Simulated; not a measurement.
# HfNiS4: what a guessed cell relaxes into

The task: take a trial cell of HfNiS4 to zero force and stress.

Computed with an electronic-structure code (DFT PBE, scalar-relativistic, plane waves, PAW, unless a step's input says otherwise).

### 1 The system as given

The structure is cubic, space group F-43m (No. 216). The conventional cell has a = 8.105 Å, b = 8.105 Å, c = 8.105 Å, α = 90.00°, β = 90.00°, γ = 90.00°. Hf (site symmetry -43m) has 12 S at 3.36 Å and 4 Ni at 3.51 Å as nearest neighbours. Ni (site symmetry -43m) has 12 S at 3.36 Å and 4 Hf at 3.51 Å as nearest neighbours. S (site symmetry 3m) is surrounded by 6 S at 2.86 to 2.87 Å and 3 Ni at 3.36 Å and 3 Hf at 3.36 Å.

Coordinates:

```
CELL_PARAMETERS angstrom
0.00000 4.05225 4.05225
4.05225 0.00000 4.05225
4.05225 4.05225 0.00000
ATOMIC_POSITIONS crystal
Hf 0.25000 0.25000 0.25000
Ni 0.50000 0.50000 0.50000
S 0.87474 0.37579 0.87474
S 0.87474 0.87474 0.37579
S 0.87474 0.87474 0.87474
S 0.37579 0.87474 0.87474
```

The cell is invented: species swapped into a database cell of YScFe4 (F-43m, No. 216), with Hf on the Y sites, Ni on the Sc sites and S on the Fe sites. Its size is a rough estimate.

### 2 A first look at the guess

File input.yaml:

```yaml
crystal:
  lattice:
    - [0.0, 4.05225491, 4.05225491]
    - [4.05225491, 0.0, 4.05225491]
    - [4.05225491, 4.05225491, 0.0]
  atoms:
    - { symbol: Hf, position: [0.25, 0.25, 0.25] }
    - { symbol: Ni, position: [0.5, 0.5, 0.5], spin: 2.0 }
    - { symbol: S, position: [0.8747362, 0.3757914, 0.8747362] }
    - { symbol: S, position: [0.8747362, 0.8747362, 0.3757914] }
    - { symbol: S, position: [0.8747362, 0.8747362, 0.8747362] }
    - { symbol: S, position: [0.3757914, 0.8747362, 0.8747362] }
basis:
  ecutwfc: 420
kpoints:
  mp_grid: { grid: [4, 4, 4] }
hamiltonian:
  xc: pbe
scf:
  occupations: { method: gaussian, width: 0.1 }
  lower_state_search: "off"
output:
  forces: true
  stress: true
  eigenvalues: true
  populations: true
magnetization:
  spin_polarized: true
```

Launch:

```bash
> dft run input.yaml --threads 1 --pin off --max-ram 2560MiB --backend cpu --events-out ev --progress --plain --runs-dir out
```

Output, cut to the lines that bear on the results:

```text
[...]
SCF converged after 32 iterations
Magnetization: 1.0223 μB (34.5112 up, 33.4888 down)
Absolute magnetization: 1.1133 μB (∫|ρ↑−ρ↓|, with the PAW one-centre terms)
Spin contamination: 0.0689 ħ² per cell (⟨S²⟩ above its minimum at these occupations)
Per-site moments (μB) at R_I (Å): [(-0.0364000586168709, 1.386247035257363), (0.7785511282223391, 1.3857152223248197), (0.059975378702478925, 1.1794735567283385), (0.05997537870247874, 1.1794735567283385), (0.05997537870247872, 1.1794735567283385), (0.059975378702478814, 1.1794735567283385)]
Free energy (F): -25162.640240 eV
[...]
E sigma→0 (E₀):  -25162.612562 eV
Entropy (-TS):   -0.055356 eV (-9.226 meV/atom)
[...]
  atom   4  S      0.01008756     0.01008756    -0.01008756
  atom   5  S     -0.01008756    -0.01008756    -0.01008756
  atom   6  S     -0.01008756     0.01008756     0.01008756
[...]
--- Stress (GPa, compression-positive) ---
      -13.881790      -0.000000       0.000000
       -0.000000     -13.881790      -0.000000
        0.000000      -0.000000     -13.881790
  P = ⅓ Tr σ = -13.8818 GPa (-138.818 kbar)
--- Band table (eV; the first three rows and the last of 16) ---
[...]
--- Löwdin populations: 6 sites ---
  site symbol       q [e]    m [muB]
     0     Hf     25.2270    -0.0476
     1     Ni     17.6319     0.8005
     2      S      6.1832     0.0688
     3      S      6.1832     0.0688
     4      S      6.1832     0.0688
     5      S      6.1832     0.0688
  spilling = 0.006005 (of n_electrons = 68.000000)
```

Run time: 25 s. Hardware: 1 thread of Arm Neoverse V1, shared host; peak memory 0.41 GiB.

Site by site:

```
atom  moment in the atom's sphere (μB)  Löwdin electrons
 Hf1                             -0.04             25.23
 Ni2                              0.78             17.63
  S3                              0.06              6.18
  S4                              0.06              6.18
  S5                              0.06              6.18
  S6                              0.06              6.18
```

The Löwdin counts miss 0.41 of the 68 electrons, which the atomic orbitals do not span, so they are no charges.

From the probe: pressure -13.9 GPa, largest force 0.02 eV/Å, gap on this mesh none (metal). A cheap, loose relaxation comes first.

(Part 1 of 3 ends here.)
